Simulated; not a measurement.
# TiAl2: altered inputs and their outcomes

This session on TiAl2 sets out to alter the input in ways that users do by mistake, and trace each outcome to its cause.

Computed with an electronic-structure code (DFT r2SCAN, scalar-relativistic, plane waves, PAW, unless a step's input says otherwise).

2 further runs of the same task are left out: 1 for a broken database entry, 1 set aside as unsound or not needed. Runs told in other sessions of the task aren't counted.

## Step 1: The structure to begin with

Symmetry: Cmmm, No. 65, orthorhombic system. The conventional cell has a = 3.959 Å, b = 12.094 Å, c = 4.032 Å, α = 90.00°, β = 90.00°, γ = 90.00°. Ti (site symmetry m2m) is surrounded by 10 Al at 2.68 to 2.92 Å. Around Al (site symmetry mmm) lie 4 Ti at 2.68 Å and 8 Al at 2.83 to 2.93 Å. Al (site symmetry m2m) has 6 Al at 2.67 to 2.93 Å and 6 Ti at 2.84 to 2.92 Å in its first shell of neighbours. Al (site symmetry mmm) is surrounded by 4 Ti at 2.70 Å and 8 Al at 2.83 to 2.91 Å.

Structure file:

```
CELL_PARAMETERS angstrom
1.97955 -6.04720 0.00000
1.97955 6.04720 0.00000
0.00000 0.00000 4.03150
ATOMIC_POSITIONS crystal
Ti 0.64900 0.35100 0.00000
Ti 0.35100 0.64900 0.00000
Al 0.00000 0.00000 0.00000
Al 0.82400 0.17600 0.50000
Al 0.17600 0.82400 0.50000
Al 0.50000 0.50000 0.50000
```

Source of the structure: the Crystallography Open Database. It is taken as it stands there.

## Step 2: The base input

File input.yaml:

```yaml
crystal:
  lattice:
    - [1.97955, -6.0472, 0.0]
    - [1.97955, 6.0472, 0.0]
    - [0.0, 0.0, 4.0315]
  atoms:
    - { symbol: Ti, position: [0.649, 0.351, 0.0] }
    - { symbol: Ti, position: [0.351, 0.649, 0.0] }
    - { symbol: Al, position: [0.0, 0.0, 0.0] }
    - { symbol: Al, position: [0.824, 0.176, 0.5] }
    - { symbol: Al, position: [0.176, 0.824, 0.5] }
    - { symbol: Al, position: [0.5, 0.5, 0.5] }
basis:
  ecutwfc: 500
kpoints:
  mp_grid: { grid: [10, 10, 10] }
hamiltonian:
  xc: r2scan
scf:
  occupations: { method: gaussian, width: 0.1 }
output:
  forces: true
  stress: true
  eigenvalues: true
  populations: true
  write_density: true
  write_potential: true
  elf: true
  volumetric_format: npy
```

Its results, from an earlier run: -1195.5176 eV/atom at zero smearing, pressure -1.82 GPa, largest force 0.968 eV/Å, no gap on the mesh, in 7 SCF cycles and 66 s.

Besides its fault, a trial may differ from the base in small things (no populations, a cap on cycles, a coarser mesh, a wider smearing) that keep it short.

## Step 3: Trial 1

input.yaml, as its differences from that of step 2:

```diff
@@ -13,3 +13,3 @@
 basis:
-  ecutwfc: 500
+  ecutwfc: 25
 kpoints:
@@ -20,2 +20,3 @@
   occupations: { method: gaussian, width: 0.1 }
+  max_iter: 58
 output:
@@ -24,6 +25 @@
   eigenvalues: true
-  populations: true
-  write_density: true
-  write_potential: true
-  elf: true
-  volumetric_format: npy
```

Started as:

```console
$ dft run input.yaml --threads 1 --pin off --max-ram 2560MiB --backend cpu --events-out ev --progress --plain --runs-dir out
```

The program printed, shortened:

```text
Warning: basis.ecutwfc = 25 eV is below the records' recommended 500 eV, and the density's cutoff is lower with it unless basis.ecutrho_ratio is high enough to keep the records' density cutoff: compare with a run at a higher cutoff
Warning: RAYON_NUM_THREADS=1 ignored (pool sized by the plan → 1); use --threads N
[...]
Pseudopotentials: kind: paw
Pseudopotential: Ti, paw, valence charge 12, recommended cutoff 500 eV (meta_gga), Ti.paw
Pseudopotential: Al, paw, valence charge 3, recommended cutoff 500 eV (meta_gga), Al.paw
Functional definition: r2SCAN
[...]
Crystal: 6 atoms, lattice volume = 96.520 Å³
Basis set: ecut = 25 eV, 27 PW (Γ), exchange–correlation on 48×48×32 points (64 copies of the dense FFT grid, shifted against one another)
Bands: 23, of which v1, the nominal top of the filled ones, is band 18 counted from 1 (17 counted from 0)
Symmetry: 8 space group operations
Space group: Cmmm (ITA 65), of the structure as read, at distance tolerance 4.6e-5 Å
k-points: 186 of 1000
[...]
SCF iter   1: F=—  HF=-6666.082728 eV  |F-HF|=—  |Δ(HF+E_count)|=         —  Δρ=7.61e-1  dr2=7.32e2  dr2_τ=2.75e1  ethr=1.77e-3  ⟨swp⟩=1.0  Hψ=5114  notcnv=0
[...]
SCF iter   7: F=-6042.128331 eV  HF=-6042.128331 eV  |F-HF|=1.71e-8  |Δ(HF+E_count)|=   1.00e-6  Δρ=3.38e-6  dr2=2.63e-8  dr2_τ=5.83e-10  ethr=2.78e-10  ⟨swp⟩=4.1  Hψ=16140  notcnv=0
[...]
SCF converged after 7 iterations
Free energy (F): -6042.128331 eV
[...]
E sigma→0 (E₀):  -6042.123428 eV
Entropy (-TS):   -0.009805 eV (-1.634 meV/atom)
Fermi energy:    20.973715 eV
[...]
--- Forces (eV/Å), atoms counted from 1 ---
  atom   1  Ti    -0.00000000    -4.22126243     0.00000000
  atom   2  Ti     0.00000000     4.22126243     0.00000000
  atom   3  Al    -0.00000000     0.00000000     0.00000000
  atom   4  Al    -0.00000000    -4.74737580     0.00000000
  atom   5  Al     0.00000000     4.74737580     0.00000000
  atom   6  Al    -0.00000000     0.00000000     0.00000000
[...]
--- Stress (GPa, compression-positive) ---
     -760.296201       0.000000      -0.000000
        0.000000    -715.829887       0.000000
       -0.000000       0.000000    -780.998478
  P = ⅓ Tr σ = -752.3749 GPa (-7523.749 kbar)
--- Band table (eV; the first three rows and the last of 186) ---
  k-point 0: bands = ["-93.3586", "-79.0585", "-11.8954", "-9.8157", "-6.0538", "-6.0296", "-2.3435", "-1.0912", "11.2127", "12.2001", "12.8990", "15.2194", "15.4456", "15.8492", "16.7061", "17.3329", "20.0358", "20.2951", "21.3579", "22.0909", "22.4249", "22.9736", "24.0661"]
[...]
```

Wall time 2.1 s (1 thread of Arm Neoverse V1, shared host); peak memory 0.28 GiB.

**Diagnosis.** The run ends without an error, yet its numbers are not those of the crystal and state that were meant. The fault is a cutoff meant in rydberg typed as eV. A bare number is read in eV; 1 Ry is 13.606 eV. It gives an energy at zero smearing 188 eV per atom above the sound run's, a pressure of -752.4 GPa against -1.8 and a largest force of 4.75 eV/Å against 0.97. The cure is a cutoff in eV, here the recommended one.

## Step 4: Trial 2: an altered input

input.yaml, as its differences from that of step 2:

```diff
@@ -15,3 +15,3 @@
 kpoints:
-  mp_grid: { grid: [10, 10, 10] }
+  mp_grid: { grid: [1, 1, 1] }
 hamiltonian:
@@ -24,6 +24 @@
   eigenvalues: true
-  populations: true
-  write_density: true
-  write_potential: true
-  elf: true
-  volumetric_format: npy
```

Started as:

```console
$ dft run input.yaml --threads 1 --pin off --max-ram 2560MiB --backend cpu --events-out ev --progress --plain --runs-dir out
```

The program printed, shortened:

```text
Warning: RAYON_NUM_THREADS=1 ignored (pool sized by the plan → 1); use --threads N
[...]
Pseudopotentials: kind: paw
Pseudopotential: Ti, paw, valence charge 12, recommended cutoff 500 eV (meta_gga), Ti.paw
Pseudopotential: Al, paw, valence charge 3, recommended cutoff 500 eV (meta_gga), Al.paw
Functional definition: r2SCAN
[...]
Crystal: 6 atoms, lattice volume = 96.520 Å³
Basis set: ecut = 500 eV, 2467 PW (Γ), exchange–correlation on 192×192×120 points (64 copies of the dense FFT grid, shifted against one another)
Bands: 24, of which v1, the nominal top of the filled ones, is band 18 counted from 1 (17 counted from 0)
Symmetry: 8 space group operations
Space group: Cmmm (ITA 65), of the structure as read, at distance tolerance 4.6e-5 Å
k-points: 1
[...]
SCF iter   1: F=—  HF=-7167.119043 eV  |F-HF|=—  |Δ(HF+E_count)|=         —  Δρ=3.77e-2  dr2=8.46e-1  dr2_τ=8.10e-2  ethr=1.77e-3  ⟨swp⟩=7.0  Hψ=118  notcnv=0
[...]
SCF iter   9: F=-7167.541179 eV  HF=-7167.541179 eV  |F-HF|=4.86e-9  |Δ(HF+E_count)|=   3.07e-7  Δρ=5.01e-6  dr2=3.11e-8  dr2_τ=1.08e-9  ethr=2.78e-10  ⟨swp⟩=8.0  Hψ=98  notcnv=0
[...]
SCF converged after 9 iterations
Free energy (F): -7167.541179 eV
[...]
E sigma→0 (E₀):  -7167.541179 eV
Fermi energy:    10.344626 eV
[...]
--- Forces (eV/Å), atoms counted from 1 ---
  atom   1  Ti     0.00000000     2.21624290     0.00000000
  atom   2  Ti     0.00000000    -2.21624290     0.00000000
  atom   3  Al     0.00000000     0.00000000     0.00000000
  atom   4  Al    -0.00000000     1.75673389     0.00000000
  atom   5  Al     0.00000000    -1.75673389     0.00000000
  atom   6  Al    -0.00000000     0.00000000     0.00000000
[...]
--- Stress (GPa, compression-positive) ---
       19.020383       0.000000      -0.000000
        0.000000     -28.010313       0.000000
       -0.000000       0.000000       5.424111
  P = ⅓ Tr σ = -1.1886 GPa (-11.886 kbar)
--- Band table (eV) ---
[... band rows left out ...]
```

It took 4.3 s on 1 thread of Arm Neoverse V1, shared host; peak memory 0.57 GiB.

What went wrong: The run ends without an error, yet its numbers are not those of the crystal and state that were meant. The fault is one k-point for a metal. One point can't sample a Fermi surface. It gives an energy at zero smearing 927 meV per atom above the sound run's, a pressure of -1.2 GPa against -1.8, a largest force of 2.22 eV/Å against 0.97 and a gap of 1.32 eV where the sound run has none. The cure is a converged mesh.

## Step 5: Trial 3: the input is changed

File input.yaml:

```yaml
crystal:
  lattice:
    - [3.7408088409, -11.4275563753, 0.0]
    - [3.7408088409, 11.4275563753, 0.0]
    - [0.0, 0.0, 7.6184339077]
  atoms:
    - { symbol: Ti, position: [0.649, 0.351, 0.0] }
    - { symbol: Ti, position: [0.351, 0.649, 0.0] }
    - { symbol: Al, position: [0.0, 0.0, 0.0] }
    - { symbol: Al, position: [0.824, 0.176, 0.5] }
    - { symbol: Al, position: [0.176, 0.824, 0.5] }
    - { symbol: Al, position: [0.5, 0.5, 0.5] }
basis:
  ecutwfc: 500
kpoints:
  mp_grid: { grid: [4, 4, 4] }
hamiltonian:
  xc: r2scan
scf:
  occupations: { method: gaussian, width: 0.1 }
  max_iter: 80
output:
  forces: true
  stress: true
  eigenvalues: true
```

Started as:

```console
$ dft run input.yaml --threads 1 --pin off --max-ram 2560MiB --backend cpu --events-out ev --progress --plain --runs-dir out
```

The program printed, shortened:

```text
Warning: RAYON_NUM_THREADS=1 ignored (pool sized by the plan → 1); use --threads N
band count auto-derived: 27, from the close of a first SCF at 24 (N_el = 36.0; filled up to band 18; 24 by the electrons, moments and atoms)
[...]
Pseudopotentials: kind: paw
Pseudopotential: Ti, paw, valence charge 12, recommended cutoff 500 eV (meta_gga), Ti.paw
Pseudopotential: Al, paw, valence charge 3, recommended cutoff 500 eV (meta_gga), Al.paw
Functional definition: r2SCAN
[...]
Crystal: 6 atoms, lattice volume = 651.350 Å³
Basis set: ecut = 500 eV, 16495 PW (Γ), exchange–correlation on 360×360×240 points (64 copies of the dense FFT grid, shifted against one another)
Bands: 24, of which v1, the nominal top of the filled ones, is band 18 counted from 1 (17 counted from 0)
Symmetry: 8 space group operations
Space group: Cmmm (ITA 65), of the structure as read, at distance tolerance 8.7e-5 Å
k-points: 21 of 64
[...]
  atom   5  Al     0.00000000    -0.07395017     0.00000000
  atom   6  Al     0.00000000     0.00000000     0.00000000
[...]
--- Band table (eV; the first three rows and the last of 21) ---
[... band rows left out ...]
[...]
SCF iter   6: F=-7145.206339 eV  HF=-7145.206339 eV  |F-HF|=4.80e-8  |Δ(HF+E_count)|=   1.34e-8  Δρ=2.38e-6  dr2=6.26e-8  dr2_τ=1.48e-9  ethr=2.78e-10  ⟨swp⟩=11.2  Hψ=2765  notcnv=0
[...]
SCF converged after 30 iterations (24 of them on 24 bands)
Free energy (F): -7145.206339 eV
[...]
E sigma→0 (E₀):  -7145.085216 eV
Entropy (-TS):   -0.242246 eV (-40.374 meV/atom)
Fermi energy:    -0.964507 eV
[...]
--- Forces (eV/Å), atoms counted from 1 ---
  atom   1  Ti     0.00000000     0.17015596     0.00000000
  atom   2  Ti     0.00000000    -0.17015596     0.00000000
[...]
--- Stress (GPa, compression-positive) ---
       -1.886375       0.000000       0.000000
        0.000000      -1.861846       0.000000
        0.000000       0.000000      -1.874033
  P = ⅓ Tr σ = -1.8741 GPa (-18.741 kbar)
--- Band table (eV; the first three rows and the last of 21) ---
[...]
```

Run time: 4.7 min. Hardware: 1 thread of Arm Neoverse V1, shared host; peak memory 2.2 GiB.

**Diagnosis.** The run ends without an error, yet its numbers are not those of the crystal and state that were meant. The fault is lattice vectors in bohr read as angstrom. Every length is 1.89 times too long, so the atoms are nearly free. It gives an energy at zero smearing 4.67 eV per atom above the sound run's, a pressure of -1.9 GPa against -1.8 and a largest force of 0.17 eV/Å against 0.97. Remedy: the vectors in angstrom.

## Step 6: Trial 4: an altered input

input.yaml, as its differences from that of step 2:

```diff
@@ -20,2 +20,4 @@
   occupations: { method: gaussian, width: 0.1 }
+  max_iter: 12
+  convergence: { dr2_threshold: "1e-19 eV" }
 output:
@@ -24,6 +26 @@
   eigenvalues: true
-  populations: true
-  write_density: true
-  write_potential: true
-  elf: true
-  volumetric_format: npy
```

Started as:

```console
$ dft run input.yaml --threads 1 --pin off --max-ram 2560MiB --backend cpu --events-out ev --progress --plain --runs-dir out
```

The program printed:

```text
Warning: RAYON_NUM_THREADS=1 ignored (pool sized by the plan → 1); use --threads N
Engine: dft, aarch64-unknown-linux-gnu
Pseudopotentials: kind: paw
Pseudopotential: Ti, paw, valence charge 12, recommended cutoff 500 eV (meta_gga), Ti.paw
Pseudopotential: Al, paw, valence charge 3, recommended cutoff 500 eV (meta_gga), Al.paw
Functional definition: r2SCAN
  parameter k0 = 0.174
  parameter k1 = 0.065
  parameter a1 = 4.9479
  exchange = r2scan_x(k0 = k0, k1 = k1, a1 = a1)
  correlation = r2scan_c
Crystal: 6 atoms, lattice volume = 96.520 Å³
Basis set: ecut = 500 eV, 2467 PW (Γ), exchange–correlation on 192×192×120 points (64 copies of the dense FFT grid, shifted against one another)
Bands: 24, of which v1, the nominal top of the filled ones, is band 18 counted from 1 (17 counted from 0)
Symmetry: 8 space group operations
Space group: Cmmm (ITA 65), of the structure as read, at distance tolerance 4.6e-5 Å
k-points: 186 of 1000
Non-local potential: Ti, projectors of the file, l = 0: 3, l = 1: 2, l = 2: 3, l = 3: 1
Non-local potential: Al, projectors of the file, l = 0: 2, l = 1: 2, l = 2: 1
PAW form: soft (Blöchl's): semilocal exchange-correlation on the pseudo side does not see the compensation charge
PAW frozen core: Ti, regenerated for the run's functional (the file was generated under x = pbe(κ = 0.804, μ = 0.2195149727645171), c = pbe(β = 0.06672455060314922))
PAW frozen core: Al, regenerated for the run's functional (the file was generated under x = pbe(κ = 0.804, μ = 0.2195149727645171), c = pbe(β = 0.06672455060314922))
PAW one-centre angular grid: Ti, 590 points (default); XC on 160 Gauss nodes
PAW one-centre angular grid: Al, 302 points (default); XC on 160 Gauss nodes
Initial density: superposition of atomic densities (neutral atoms: chi_scale 0, normalization atom), corrected by the library's trained network
Initial wavefunctions: pseudopotential atomic-orbital guess
Functional: x = r2scan, c = r2scan; τ floored in thin density (d = 2e-4 eV/Å³)
SCF iter   1: F=—  HF=-7173.041215 eV  |F-HF|=—  |Δ(HF+E_count)|=         —  Δρ=1.17e-2  dr2=1.48e-1  dr2_τ=4.40e-2  ethr=1.77e-3  ⟨swp⟩=6.2  Hψ=22862  notcnv=0
preconditioner: auto → Kerker (q_TF=auto, 2.315 Å⁻¹)  [metal: Δε(μ)=0.010 eV  Ē_g=5.146 eV  σ=0.100 eV  W_gap=0.05  n_scr=26 (ndim 8)  ℏωp=16.9 eV  f_vac=0.000  D(μ)=2.04/eV (n_scr^D=12)]
SCF iter   2: F=—  HF=-7173.111306 eV  |F-HF|=—  |Δ(HF+E_count)|=   7.01e-2  Δρ=3.83e-3  dr2=1.80e-2  dr2_τ=3.27e-3  ethr=4.11e-4  ⟨swp⟩=2.2  Hψ=9862  notcnv=0  defer=215
SCF iter   3: F=—  HF=-7173.110944 eV  |F-HF|=—  |Δ(HF+E_count)|=   3.62e-4  Δρ=2.19e-3  dr2=4.93e-3  dr2_τ=1.25e-4  ethr=5.01e-5  ⟨swp⟩=2.1  Hψ=5972  notcnv=0  defer=215
SCF iter   4: F=—  HF=-7173.111024 eV  |F-HF|=—  |Δ(HF+E_count)|=   7.96e-5  Δρ=2.67e-4  dr2=7.30e-5  dr2_τ=3.32e-6  ethr=1.37e-5  ⟨swp⟩=2.0  Hψ=6012  notcnv=0  defer=215
SCF iter   5: F=—  HF=-7173.111030 eV  |F-HF|=—  |Δ(HF+E_count)|=   6.85e-6  Δρ=6.54e-5  dr2=5.32e-6  dr2_τ=3.02e-7  ethr=2.03e-7  ⟨swp⟩=2.3  Hψ=6695  notcnv=0  defer=215
SCF iter   6: F=—  HF=-7173.111032 eV  |F-HF|=—  |Δ(HF+E_count)|=   1.75e-6  Δρ=1.64e-5  dr2=2.67e-7  dr2_τ=9.67e-9  ethr=1.48e-8  ⟨swp⟩=2.0  Hψ=6108  notcnv=0  defer=215
SCF iter   7: F=—  HF=-7173.111019 eV  |F-HF|=—  |Δ(HF+E_count)|=   1.34e-5  Δρ=6.82e-6  dr2=5.97e-8  dr2_τ=8.35e-10  ethr=7.42e-10  ⟨swp⟩=2.0  Hψ=6276  notcnv=0  defer=215
SCF iter   8: F=—  HF=-7173.111019 eV  |F-HF|=—  |Δ(HF+E_count)|=   1.21e-7  Δρ=2.18e-6  dr2=7.59e-9  dr2_τ=1.18e-10  ethr=1.66e-10  ⟨swp⟩=2.0  Hψ=6092  notcnv=0  defer=215
SCF iter   9: F=—  HF=-7173.111019 eV  |F-HF|=—  |Δ(HF+E_count)|=   1.12e-8  Δρ=7.14e-7  dr2=6.09e-10  dr2_τ=1.62e-11  ethr=2.11e-11  ⟨swp⟩=2.0  Hψ=6137  notcnv=0  defer=215
SCF iter  10: F=—  HF=-7173.111019 eV  |F-HF|=—  |Δ(HF+E_count)|=  3.00e-10  Δρ=1.30e-7  dr2=2.82e-11  dr2_τ=1.09e-12  ethr=1.69e-12  ⟨swp⟩=5.9  Hψ=15082  notcnv=0
SCF iter  11: F=—  HF=-7173.111019 eV  |F-HF|=—  |Δ(HF+E_count)|=  1.82e-12  Δρ=3.62e-8  dr2=1.72e-12  dr2_τ=3.17e-14  ethr=1.00e-12  ⟨swp⟩=1.0  Hψ=10693  notcnv=0
SCF iter  12: F=—  HF=-7173.111019 eV  |F-HF|=—  |Δ(HF+E_count)|=    0.00e0  Δρ=9.96e-9  dr2=1.17e-13  dr2_τ=5.91e-15  ethr=1.00e-12  ⟨swp⟩=1.0  Hψ=11162  notcnv=0
Error: did not converge after 12 iterations: dr2 = 1.17e-13 (threshold 1.00e-19), under the density mixer `msr1`, which `scf.mixing.algorithm: auto` chose by the deck's other keys (type `scf.mixing.algorithm: msr1` to keep it); raise `scf.max_iter`, which need not help a stalled SCF, or adjust the mixing (`scf.mixing`) or, under a smearing, its width (`scf.occupations.width`, in either direction: another width is another result); this SCF holds its density and magnetisation to the symmetry operations that it keeps, and cannot end on a state that breaks one of them: if the state sought breaks one, re-run with `crystal.symmetry.detect: false`, without `crystal.symmetry.time_reversal: true`, on a non-collinear deck whose state breaks time reversal, with `crystal.symmetry.time_reversal: false` beside it (there exact exchange or a DFT+U term alone can polarise the run; a magnetic state wants starting moments), where the deck allows it (that run may end on another state, and need not converge either); this run sums exchange and correlation on more points than the dense box has (`basis.xc_grid`), where a deck that converges on the dense box may not converge: try another level (where the key is left out runs that use forces, runs that use the stress, dielectric runs by a finite field, finite-displacement phonons, runs of phonons.displacement_patterns under a GGA or a meta-GGA, phonons by method: dfpt, dielectric runs by the response, runs on support functions, runs on PAW files under a meta-GGA or a hybrid on one, runs at kind: all_electron or under a hybrid on a GGA, runs under a text's formulas of a gradient, and runs on PAW files that evaluate rPW86 or Becke's exchange or LYP's correlation can take a finer level, which can go by the root key accuracy; a number is taken as typed), or, where it is served, `1`, the dense box, on which forces and the stress change with where the atoms sit on the grid; a lower level also moves a field's Born charges, by the response (dielectric, § Limitations, in the input reference) or by a finite field; under a meta-GGA, try another mixer (`scf.mixing.algorithm: anderson` or `broyden`); mind that the stability of the state on which such a run converges can go unchecked at the default of `scf.lower_state_search`; see `basis.xc_grid`, Limitations — the other mixer that `auto` picks from is left to try (`scf.mixing.algorithm: broyden`); it can need more iterations, either can converge an SCF that the other leaves open, and the two can end on different states; the input reference at `scf.mixing.algorithm` says more, and from which start to try it
```

Run time: 61 s. Hardware: 1 thread of Arm Neoverse V1, shared host; peak memory 0.84 GiB.

**Diagnosis.** The run ended without meeting its threshold. The fault is an SCF threshold too tight for the iterations allowed. The residual can't fall so far within the iterations allowed. Remedy: the default threshold.

## Step 7: Summary of results

| quantity | value |
| --- | --- |
| trial 1 | a cutoff meant in rydberg typed as eV: converged, wrong result |
| trial 2 | one k-point for a metal: converged, wrong result |
| trial 3 | lattice vectors in bohr read as angstrom: converged, wrong result |
| trial 4 | an SCF threshold too tight for the iterations allowed: not converged |

**Reading.** The listed cell is far from this method's equilibrium (-1.8 GPa, forces up to 0.97 eV/Å), so its values are not those of the relaxed crystal. Of the 4 altered inputs in this session: 1 not converged or ended by an error and 3 finished with a wrong result. Those that finish are the dangerous kind: their numbers look like results, and only the log's warnings or a comparison with a sound run give them away. In some runs cutoff or mesh lie under the advised values, so their numbers carry a basis error.
